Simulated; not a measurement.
# BaNbNO2: lattice vibrations and screening, part 2 of 2

The task, for BaNbNO2: relax the cell, tighten the relaxation for response calculations, compute the phonons at Γ and, if it has a gap, its response to an electric field and read the electric field gradients at the nuclei.

DFT PBEsol, scalar-relativistic, plane waves, PAW.

## Step 4: Relaxing cell and atoms

input.yaml

```yaml
crystal:
  lattice:
    - [4.0893378748, 0.0, 0.0]
    - [0.0, 4.0893378748, 0.0]
    - [0.0, 0.0, 4.0855199051]
  atoms:
    - { symbol: Ba, position: [0.0, 0.0, 0.0] }
    - { symbol: Nb, position: [0.5, 0.5, 0.5] }
    - { symbol: "N", position: [0.5, 0.5, 0.0] }
    - { symbol: O, position: [0.0, 0.5, 0.5] }
    - { symbol: O, position: [0.5, 0.0, 0.5] }
basis:
  ecutwfc: 420
kpoints:
  mp_grid: { grid: [10, 10, 10] }
hamiltonian:
  xc: pbesol
scf:
  occupations: { method: gaussian, width: 0.1 }
output:
  forces: true
  stress: true
  eigenvalues: true
  write_density: true
  write_potential: true
  elf: true
  volumetric_format: npy
relax:
  adjacent_minimum: "off"
  f_tol: 0.005
  max_steps: 80
  cell: { stress_tol: 0.05 }
```

Run with:

```bash
> dft run input.yaml --threads 2 --pin off --max-ram 6144MiB --backend cpu --events-out ev --progress --plain --runs-dir out
```

Log, cut to the lines that bear on the results:

```text
Warning: RAYON_NUM_THREADS=2 ignored (pool sized by the plan → 2); use --threads N
[...]
Pseudopotentials: kind: paw
Pseudopotential: Ba, paw, valence charge 10, recommended cutoff 420 eV (normal), Ba.paw
Pseudopotential: Nb, paw, valence charge 13, recommended cutoff 420 eV (normal), Nb.paw
Pseudopotential: N, paw, valence charge 5, recommended cutoff 420 eV (normal), N.paw
Pseudopotential: O, paw, valence charge 6, recommended cutoff 420 eV (normal), O.paw
Functional definition: PBEsol
[...]
Crystal: 5 atoms, lattice volume = 68.321 Å³
Basis set: ecut = 420 eV, 1357 PW (Γ), exchange–correlation on 60×60×60 points (8 copies of the dense FFT grid, shifted against one another)
Bands: 25, of which v1, the nominal top of the filled ones, is band 20 counted from 1 (19 counted from 0)
Symmetry: 16 space group operations
Space group: P4/mmm (ITA 123), of the structure as read, at distance tolerance 4.1e-5 Å
[...]
        0.000000       0.000000      -0.000924
  P = ⅓ Tr σ = -0.0064 GPa (-0.064 kbar)
--- Band table (eV; the first three rows and the last of 126) ---
[... band rows left out ...]
[...]
--- Relaxed structure (4 steps of the walk, 4 accepted, 1 SCFs on fresh bases) ---
  F+E_penalty+E_count = -11864.64586429 eV   max|allowed force component| = 2.998e-29 eV/Å   (the final SCF, on the basis selected at the relaxed cell)
  cell:  # Å, volume = 68.2369 Å³
    - [4.085671100265109, 5.418364761135535e-34, 3.082447508557104e-33]
    - [5.418364761135535e-34, 4.085671100265109, -2.8897945392722846e-34]
    - [3.0795696120492036e-33, -2.8870965112961284e-34, 4.087824218586478]
  atoms:
    - { symbol: Ba, position: [-3.72005838555323e-35, 2.570863439844599e-35, 7.19535417968897e-36] }
    - { symbol: Nb, position: [0.49999999999999994, 0.49999999999999994, 0.5] }
    - { symbol: N, position: [0.49999999999999994, 0.49999999999999994, -5.763649029411747e-36] }
    - { symbol: O, position: [4.311762034584519e-35, 0.49999999999999994, 0.5] }
    - { symbol: O, position: [0.49999999999999994, -2.1109585529804454e-35, 0.5] }
```

It took 50 s on 2 threads of Intel Xeon at 2.70GHz, shared host; peak memory 0.55 GiB.

The steps of the relaxation:

```
step  energy from step 1 (eV/cell)  largest force component (eV/Å)  pressure (GPa)  volume (Å³)
   1                        0.0000                          0.0000           -0.23        68.32
   2                       -0.0005                          0.0000            0.10        68.21
   3                       -0.0003                          0.0000           -0.05        68.25
   4                       -0.0004                          0.0000            0.00        68.24
   5                       -0.0002                          0.0000           -0.01        68.24
```

Step 1 is the start. Step 5 repeats the geometry before it on a plane-wave basis chosen anew for that cell, so its energy need not be comparable with the rows above.

|  | before | after | change |
| --- | --- | --- | --- |
| a (Å) | 4.089 | 4.086 | -0.1 % |
| b (Å) | 4.089 | 4.086 | -0.1 % |
| c (Å) | 4.086 | 4.088 | +0.1 % |
| volume (Å³/atom) | 13.66 | 13.65 | -0.1 % |
| shortest distance (Å) | 2.043 | 2.043 | 0.0 % |
| space group (0.01 Å) | P4/mmm | P4/mmm | same |

Forces and stress were held to the start's 16 operations: a distortion of lower symmetry was not tested.

Density in a lattice plane of the grid's cell (edges 4.09 and 4.09 Å, at 0.500 of the third edge), which holds Nb and N and O.

Ten even steps from '0' (0.04 e/Å³) to '9' (7.26 e/Å³):
```
000000001234443210000000
000000000123332100000000
000000000112221100000000
000000000011111000000000
000000000001110000000000
000000000111211100000000
221100001234443210000112
543210012356665321001234
875311012566666521011357
996321113566666531112369
875311012566666521011357
543210012356665321001234
221100001234443210000112
000000000111211100000000
000000000001110000000000
000000000011111000000000
000000000112221100000000
000000000123332100000000
000000001234443210000000
000000001244444210000000
```
Columns run along the first of these edges and rows up along the second, over one cell in 24 and 20 even steps from the bottom left corner. Atoms in the plane (fractional): Nb at (0.50, 0.50), N at (0.50, 1.00), O at (0.00, 0.50).

ELF in the same plane.

Values, 12 rows by 12 columns:
```
0.02 0.03 0.16 0.56 0.81 0.75 0.61 0.75 0.81 0.56 0.16 0.03
0.10 0.08 0.10 0.34 0.65 0.75 0.76 0.75 0.65 0.34 0.10 0.08
0.51 0.39 0.18 0.14 0.23 0.29 0.32 0.29 0.23 0.14 0.18 0.39
0.82 0.78 0.50 0.14 0.27 0.60 0.68 0.60 0.27 0.14 0.50 0.78
0.67 0.79 0.68 0.21 0.62 0.74 0.61 0.74 0.62 0.21 0.68 0.79
0.32 0.68 0.72 0.25 0.71 0.62 0.23 0.62 0.71 0.25 0.72 0.68
0.67 0.79 0.68 0.21 0.62 0.74 0.61 0.74 0.62 0.21 0.68 0.79
0.82 0.78 0.50 0.14 0.27 0.60 0.68 0.60 0.27 0.14 0.50 0.78
0.51 0.39 0.18 0.14 0.23 0.29 0.32 0.29 0.23 0.14 0.18 0.39
0.10 0.08 0.10 0.34 0.65 0.75 0.76 0.75 0.65 0.34 0.10 0.08
0.02 0.03 0.16 0.56 0.81 0.75 0.61 0.75 0.81 0.56 0.16 0.03
0.02 0.03 0.21 0.62 0.79 0.49 0.09 0.49 0.79 0.62 0.21 0.03
```
Columns run along the first of these edges and rows up along the second, over one cell in 12 and 12 even steps from the bottom left corner. Atoms in the plane (fractional): Nb at (0.50, 0.50), N at (0.50, 1.00), O at (0.00, 0.50).

Both are smooth fields of the valence electrons: close to the nuclei they are not physical.

Maxima of ELF outside the ion cores: 0.84 in the shell around N, 0.7 Å from N; 0.83 in the shell around O, 0.6 Å from O.

## Step 5: Relaxing to 0.001 eV/Å, with the smearing for a metal

Response runs need a geometry at rest under their own mesh and occupations; hence this stricter relaxation.

input.yaml

```yaml
crystal:
  lattice:
    - [4.0856711003, 0.0, 0.0]
    - [0.0, 4.0856711003, 0.0]
    - [0.0, 0.0, 4.0878242186]
  atoms:
    - { symbol: Ba, position: [0.0, 0.0, 0.0] }
    - { symbol: Nb, position: [0.5, 0.5, 0.5] }
    - { symbol: "N", position: [0.5, 0.5, 0.0] }
    - { symbol: O, position: [0.0, 0.5, 0.5] }
    - { symbol: O, position: [0.5, 0.0, 0.5] }
basis:
  ecutwfc: 420
kpoints:
  mp_grid: { grid: [10, 10, 10] }
hamiltonian:
  xc: pbesol
scf:
  occupations: { method: fermi_dirac, width: 0.15 }
output:
  forces: true
  stress: true
  eigenvalues: true
relax:
  adjacent_minimum: "off"
  f_tol: 0.001
  max_steps: 60
  cell: { stress_tol: 0.01 }
```

Run with:

```bash
> dft run input.yaml --threads 2 --pin off --max-ram 6144MiB --backend cpu --events-out ev --progress --plain --runs-dir out
```

Log, cut to the lines that bear on the results:

```text
Warning: RAYON_NUM_THREADS=2 ignored (pool sized by the plan → 2); use --threads N
[...]
[... 6 set-up lines as earlier in the session ...]
[...]
Crystal: 5 atoms, lattice volume = 68.237 Å³
Basis set: ecut = 420 eV, 1357 PW (Γ), exchange–correlation on 60×60×60 points (8 copies of the dense FFT grid, shifted against one another)
Bands: 25, of which v1, the nominal top of the filled ones, is band 20 counted from 1 (19 counted from 0)
[... 2 set-up lines as earlier in the session ...]
[...]
  atom   5  O     -0.00000000     0.00000000     0.00000000
[...]
--- Stress (GPa, compression-positive) ---
        0.006446       0.000000       0.000000
        0.000000       0.006446       0.000000
        0.000000       0.000000      -0.003625
  P = ⅓ Tr σ = 0.0031 GPa (0.031 kbar)
--- Band table (eV; the first three rows and the last of 126) ---
[... band rows left out ...]
[...]
--- Relaxed structure (3 steps of the walk, 3 accepted, 1 SCFs on fresh bases) ---
  F+E_penalty+E_count = -11864.65857533 eV   max|allowed force component| = 5.049e-30 eV/Å   (the final SCF, on the basis selected at the relaxed cell)
  cell:  # Å, volume = 68.2248 Å³
    - [4.085668568869259, 7.5218427588956614e-37, 0.0]
    - [7.5218427588956614e-37, 4.085668568869259, 0.0]
    - [0.0, 0.0, 4.0871044219529535]
  atoms:
    - { symbol: Ba, position: [-1.2947015187570738e-38, 7.76820911254244e-39, 0.0] }
    - { symbol: Nb, position: [0.5, 0.5, 0.5] }
    - { symbol: N, position: [0.5, 0.5, 0.0] }
    - { symbol: O, position: [2.0139801402887822e-38, 0.5, 0.5] }
    - { symbol: O, position: [0.5, -2.301691588901443e-39, 0.5] }
```

It took 42 s on 2 threads of Intel Xeon at 2.70GHz, shared host; peak memory 0.54 GiB.

The steps of the relaxation:

| step | E - E(step 1) (eV/cell) | largest force component (eV/Å) | pressure (GPa) | volume (Å³) |
| --- | --- | --- | --- | --- |
| 1 | 0.0000 | 0.0000 | -0.03 | 68.24 |
| 2 | -0.0001 | 0.0000 | 0.02 | 68.22 |
| 3 | 0.0000 | 0.0000 | 0.00 | 68.22 |
| 4 | 0.0000 | 0.0000 | 0.00 | 68.22 |

Step 1 is the start. Step 4 repeats the geometry before it on a plane-wave basis chosen anew for that cell, so its energy need not be comparable with the rows above.

|  | before | after | change |
| --- | --- | --- | --- |
| a (Å) | 4.086 | 4.086 | 0.0 % |
| b (Å) | 4.086 | 4.086 | 0.0 % |
| c (Å) | 4.088 | 4.087 | 0.0 % |
| volume (Å³/atom) | 13.65 | 13.64 | 0.0 % |
| shortest distance (Å) | 2.043 | 2.043 | 0.0 % |
| space group (0.01 Å) | P4/mmm | P4/mmm | same |

The run keeps the 16 symmetry operations of the start, so it could not have lowered the symmetry.

## Step 6: Linear response at Γ

Changes to input.yaml since step 5:

```diff
@@ -2,5 +2,5 @@
   lattice:
-    - [4.0856711003, 0.0, 0.0]
-    - [0.0, 4.0856711003, 0.0]
-    - [0.0, 0.0, 4.0878242186]
+    - [4.0856685689, 0.0, 0.0]
+    - [0.0, 4.0856685689, 0.0]
+    - [0.0, 0.0, 4.087104422]
   atoms:
@@ -20,9 +20,5 @@
 output:
-  forces: true
-  stress: true
   eigenvalues: true
-relax:
-  adjacent_minimum: "off"
-  f_tol: 0.001
-  max_steps: 60
-  cell: { stress_tol: 0.01 }
+phonons:
+  method: dfpt
+  eigenvectors: true
```

Run with:

```bash
> dft run input.yaml --threads 2 --pin off --max-ram 6144MiB --backend cpu --events-out ev --progress --plain --runs-dir out
```

Log:

```text
Warning: RAYON_NUM_THREADS=2 ignored (pool sized by the plan → 2); use --threads N
zone centre: on kpoints.mp_grid the ground state, and the responses unless they are solved on pairs of k-points, stand on 216 of the mesh's 1000 k-points, reduced under 8 symmetry operations, with k and −k counted as one. Each operation leaves every solved displacement unchanged or reverses it
[... 9 set-up lines as earlier in the session ...]
Crystal: 5 atoms, lattice volume = 68.225 Å³
Basis set: ecut = 420 eV, 1357 PW (Γ), exchange–correlation on 60×60×60 points (8 copies of the dense FFT grid, shifted against one another)
Bands: 25, of which v1, the nominal top of the filled ones, is band 20 counted from 1 (19 counted from 0)
[... 1 set-up line as earlier in the session ...]
k-points: 216 of 1000 (irreducible under 8 space group operations)
[... 16 set-up lines as earlier in the session ...]
SCF iter   1: F=—  HF=-11864.683038 eV  |F-HF|=—  |Δ(HF+E_count)|=         —  Δρ=1.28e-2  dr2=9.35e-2  ethr=1.77e-3  ⟨swp⟩=6.2  Hψ=27335  notcnv=0
preconditioner: auto → Kerker (q_TF=auto, 2.496 Å⁻¹)  [metal: Δε(μ)=0.065 eV  Ē_g=11.203 eV  σ=0.150 eV  W_gap=0.11  n_scr=18 (ndim 8)  ℏωp=24.6 eV  f_vac=0.000  D(μ)=0.45/eV (n_scr^D=0)]
SCF iter   2: F=—  HF=-11864.661860 eV  |F-HF|=—  |Δ(HF+E_count)|=   2.12e-2  Δρ=4.07e-3  dr2=1.27e-2  ethr=2.34e-4  ⟨swp⟩=2.7  Hψ=9990  notcnv=0
SCF iter   3: F=—  HF=-11864.658805 eV  |F-HF|=—  |Δ(HF+E_count)|=   3.05e-3  Δρ=1.08e-3  dr2=1.09e-3  ethr=3.17e-5  ⟨swp⟩=2.0  Hψ=7479  notcnv=0
SCF iter   4: F=—  HF=-11864.658583 eV  |F-HF|=—  |Δ(HF+E_count)|=   2.22e-4  Δρ=2.36e-4  dr2=7.45e-5  ethr=2.74e-6  ⟨swp⟩=2.0  Hψ=9453  notcnv=0
SCF iter   5: F=—  HF=-11864.658575 eV  |F-HF|=—  |Δ(HF+E_count)|=   8.01e-6  Δρ=8.41e-5  dr2=5.89e-6  ethr=1.86e-7  ⟨swp⟩=2.1  Hψ=7791  notcnv=0
SCF iter   6: F=—  HF=-11864.658576 eV  |F-HF|=—  |Δ(HF+E_count)|=   5.49e-7  Δρ=2.77e-5  dr2=5.12e-7  ethr=1.47e-8  ⟨swp⟩=2.0  Hψ=8038  notcnv=0
SCF iter   7: F=—  HF=-11864.658575 eV  |F-HF|=—  |Δ(HF+E_count)|=   3.64e-7  Δρ=6.03e-6  dr2=4.26e-8  ethr=1.28e-9  ⟨swp⟩=2.0  Hψ=9249  notcnv=0
SCF iter   8: F=—  HF=-11864.658575 eV  |F-HF|=—  |Δ(HF+E_count)|=   2.16e-9  Δρ=1.51e-6  dr2=3.83e-9  ethr=1.07e-10  ⟨swp⟩=2.0  Hψ=8044  notcnv=0
SCF iter   9: F=—  HF=-11864.658575 eV  |F-HF|=—  |Δ(HF+E_count)|=  5.37e-10  Δρ=4.93e-7  dr2=3.04e-10  ethr=9.58e-12  ⟨swp⟩=2.1  Hψ=8358  notcnv=0
SCF iter  10: F=-11864.658575 eV  HF=-11864.658575 eV  |F-HF|=3.64e-12  |Δ(HF+E_count)|=  5.46e-12  Δρ=9.68e-8  dr2=7.10e-12  ethr=1.00e-12  ⟨swp⟩=5.8  Hψ=30591  notcnv=0
the search or the solves at the SCF's close seem to have found levels that the self-consistency loop had missed (the run counts 4). By its estimate they hold under 1e-12 electrons; where the run keeps them, the occupations were computed again with them
SCF 1 converged in 10 iterations: F = -11864.658575 eV  dr2 = 7.10e-12
DFPT response loops at Γ: preconditioner auto → Kerker (q_TF=auto, 2.496 Å⁻¹) (partly filled bands, converged f_vac=0.000); β = 1.00, the filter's whole step (`scf.mixing.beta` (0.50) is not read by the response loops under this deck's `scf.mixing.preconditioner`; to damp them name `kerker` or `kerker_dos`, under which they read `scf.mixing.beta`, and type it under 1.00, their step now; both keys bind the ground state too); Broyden in place of MSR1
SCF converged after 10 iterations
Free energy (F): -11864.658575 eV
Harris-Foulkes:  -11864.658575 eV  (|F-HF|=3.64e-12)
Internal energy: -11864.621526 eV  (E = F + TS)
E sigma→0 (E₀):  -11864.640051 eV
Entropy (-TS):   -0.037049 eV (-7.410 meV/atom)
Fermi energy:    12.388529 eV
--- Per-component energies (eV) ---
  E_band       = -86.428337
  E_kinetic    = 1044.524177
  E_local      = -1953.012035  (includes V_loc(G=0)·N_el)
  E_nonlocal   = 317.209238
  E_hartree    = 676.487952
  E_xc         = -549.208576
  E_vxc        = -614.552912  (∫ρ·V_xc dr)
  E_paw        = -8583.189904  (= ΣΔE_a)
  E_vpaw       = -233.577674  (= ΣTr[D̂ρ^β])
  E_aug_tail   = 0.004988  (compensation charges beyond the density's cutoff)
  E_ewald      = -2817.876183
  E_core_change = 0.438817  (= ΣΔE_core)
  E_smearing   = -0.037049  (= −TS)
  E_closure    = 0.000000  (closes the sum)
  Σ components = -11864.658575   (vs F -11864.658575, Δ=0.00e0)
--- Band table (eV; the first three rows and the last of 216) ---
  k-point 0: bands = ["-43.2096", "-19.4600", "-19.4600", "-19.1644", "-13.7721", "-6.1421", "-5.9100", "-0.6354", "0.9351", "1.0478", "1.0478", "8.6764", "8.6764", "9.2274", "9.3224", "9.6614", "9.6614", "11.9196", "11.9196", "12.2996", "12.3991", "12.4648", "12.4648", "15.7118", "15.7154"]
  k-point 1: bands = ["-43.2095", "-19.4596", "-19.4596", "-19.1707", "-13.7623", "-6.1742", "-5.9076", "-0.5368", "0.9613", "1.0596", "1.0596", "8.6253", "8.6253", "9.1242", "9.2501", "9.6299", "9.6299", "11.3890", "11.3890", "11.8323", "12.3178", "13.1433", "13.1433", "15.8679", "15.9395"]
  k-point 2: bands = ["-43.2092", "-19.4585", "-19.4585", "-19.1870", "-13.7362", "-6.2575", "-5.9011", "-0.2617", "1.0297", "1.0908", "1.0908", "8.4804", "8.4804", "8.8502", "9.0727", "9.5747", "9.5747", "10.6792", "10.8084", "10.8084", "12.3665", "14.1260", "14.1260", "16.1217", "16.4054"]
  k-point 215: bands = ["-43.2052", "-19.5724", "-19.5724", "-19.2151", "-13.5676", "-5.1258", "-5.1258", "0.2054", "0.3681", "0.3681", "0.6255", "5.7988", "6.0307", "7.6813", "7.7620", "8.2480", "8.2480", "10.2884", "11.9447", "11.9447", "16.0205", "16.8759", "16.8759", "17.0545", "17.0545"]
--- Phonons (Γ-DFPT): 9 representative perturbations + reference, on 216 of 1000 k-points (Σ response iterations 27) ---
  k mesh reduced under 8 symmetry operations, with k and −k counted as one. Each operation leaves every solved displacement unchanged or reverses it
  ASR residual: 5.440e-4 → 0.000e0 eV/Å²; symmetrization residual: 3.703e-6 eV/Å²
  ASR residual per site (eV/Å²): 1.92e-5 5.44e-4 1.14e-4 6.78e-5 6.78e-5
  Γ frequencies (cm⁻¹): -363.95 -262.29 -262.29 0.00 0.00 0.00 135.45 135.45 144.86 213.92 213.92 272.86 470.39 501.69 501.69
  non-analytic LO–TO correction: not included (Born effective charges unavailable; polar crystals: no LO–TO splitting at Γ)
```

It took 3.3 min on 2 threads of Intel Xeon at 2.70GHz, shared host; peak memory 1.5 GiB.

The optical modes at Γ, the three translations left out (i: imaginary):

```
cm⁻¹     THz  modes
364i  10.91i      1
262i   7.86i      2
 135    4.06      2
 145    4.34      1
 214    6.41      2
 273    8.18      1
 470   14.10      1
 502   15.04      2
```

Displacements in the most unstable mode (364i cm⁻¹), eigenvector over the root of the mass, scaled so that the longest move is 1.

| atom | x | y | z |
| --- | --- | --- | --- |
| Ba1 | 0.00 | 0.00 | 0.01 |
| Nb2 | 0.00 | 0.00 | -0.33 |
| N3 | 0.00 | 0.00 | 1.00 |
| O4 | 0.00 | 0.00 | 0.46 |
| O5 | 0.00 | 0.00 | 0.46 |

Displacements in the highest mode (502 cm⁻¹), eigenvector over the root of the mass, scaled so that the longest move is 1. It is one member of a degenerate level, so its direction within the level is arbitrary.

```csv
atom,x,y,z
Ba1,0.00,-0.01,0.00
Nb2,0.00,-0.01,0.00
N3,0.00,-0.55,0.00
O4,0.00,-0.40,0.00
O5,0.00,1.00,0.00
```

## Step 7: Electric field gradients at the nuclei

Changes to input.yaml since step 6:

```diff
@@ -20,5 +20,11 @@
 output:
+  forces: true
+  stress: true
   eigenvalues: true
-phonons:
-  method: dfpt
-  eigenvectors: true
+  efg: {}
+checkpoint:
+  read: start.run
+  write: ck
+  compress: false
+  write_wavefunctions: false
+  write_every: 100000
```

Run with:

```bash
> dft run input.yaml --threads 2 --pin off --max-ram 6144MiB --backend cpu --events-out ev --progress --plain --runs-dir out
```

Log, cut to the lines that bear on the results:

```text
Warning: RAYON_NUM_THREADS=2 ignored (pool sized by the plan → 2); use --threads N
Nb, Ba: output.efg is read without spin–orbit coupling, which moves field gradients at and beside such atoms by some per cent and up to a factor of two; PAW files take it under magnetization.noncollinear and magnetization.spin_orbit
[...]
[... 6 set-up lines as earlier in the session ...]
[...]
Crystal: 5 atoms, lattice volume = 68.225 Å³
[...]
  atom   5  O      0.00000000     0.00000000     0.00000000
[...]
--- Stress (GPa, compression-positive) ---
        0.006446       0.000000       0.000000
        0.000000       0.006446       0.000000
        0.000000       0.000000      -0.003626
  P = ⅓ Tr σ = 0.0031 GPa (0.031 kbar)
--- PAW observables at the nuclei: V_zz in 10²¹ V/m², potentials from the cell's mean, atoms counted from 1 ---
  atom   1  Ba V_zz =    +7.527958   η = 0.0000   by run symmetry: allowed
            electrostatic potential = -9628.926547 V   contact ρ = none
  atom   2  Nb V_zz =   -17.402781   η = 0.0000   by run symmetry: allowed
            electrostatic potential = -6138.339398 V   contact ρ = none
  atom   3  N  V_zz =    -2.962523   η = 0.0000   by run symmetry: allowed
            electrostatic potential = -521.576545 V   contact ρ = none
[...]
            electrostatic potential = -628.217557 V   contact ρ = none
[...]
            electrostatic potential = -628.217557 V   contact ρ = none
--- Band table (eV; the first three rows and the last of 126) ---
[... band rows left out ...]
[...]
```

Wall time 10 s (2 threads of Intel Xeon at 2.70GHz, shared host); peak memory 0.57 GiB.

One row a distinct site:

```
atom  V_zz (10²¹ V/m²)     η
 Ba1              7.53  0.00
 Nb2            -17.40  0.00
  N3             -2.96  0.00
  O4             -2.77  0.23
```

## Step 8: Results

The summary covers parts 1 to 2. Changes of volume or cell count from the first structure of part 1.

```
                                                               quantity                                                                      value
                                                           relaxed cell  a = 4.086 Å, b = 4.086 Å, c = 4.087 Å, α = 90.00°, β = 90.00°, γ = 90.00°
                                                   space group (0.01 Å)                                                           P4/mmm (No. 123)
                                                                 volume                                                              13.64 Å³/atom
formation energy (elements from runs with the same settings, not shown)                                                              -2.31 eV/atom
                                                     optical modes at Γ                                                           364i to 502 cm⁻¹
                                                  largest V_zz, in size                                                     17.40 ×10²¹ V/m² at Nb
```

In words: Relaxation lowered the volume by 5.4 %. The structure is unstable at the zone centre: 3 of 12 optical modes are imaginary (lowest 364i cm⁻¹). Nb2 feels the strongest gradient, -17.40 ×10²¹ V/m². η reaches 0.23, at a site without such an axis as would force it to zero. Spin-orbit coupling is left out, which matters for gradients at heavy nuclei. A semilocal functional can close a small gap, so the metal found here is not certain. Spin polarisation is off in the runs that give these values; a magnetic solution could lie lower. In a metal such response values depend on mesh and smearing, which were not converged here.

Counted by bands, a gap of 0.02 eV stays open on the mesh in 3 runs that read as metallic: the smearing reaches across it.
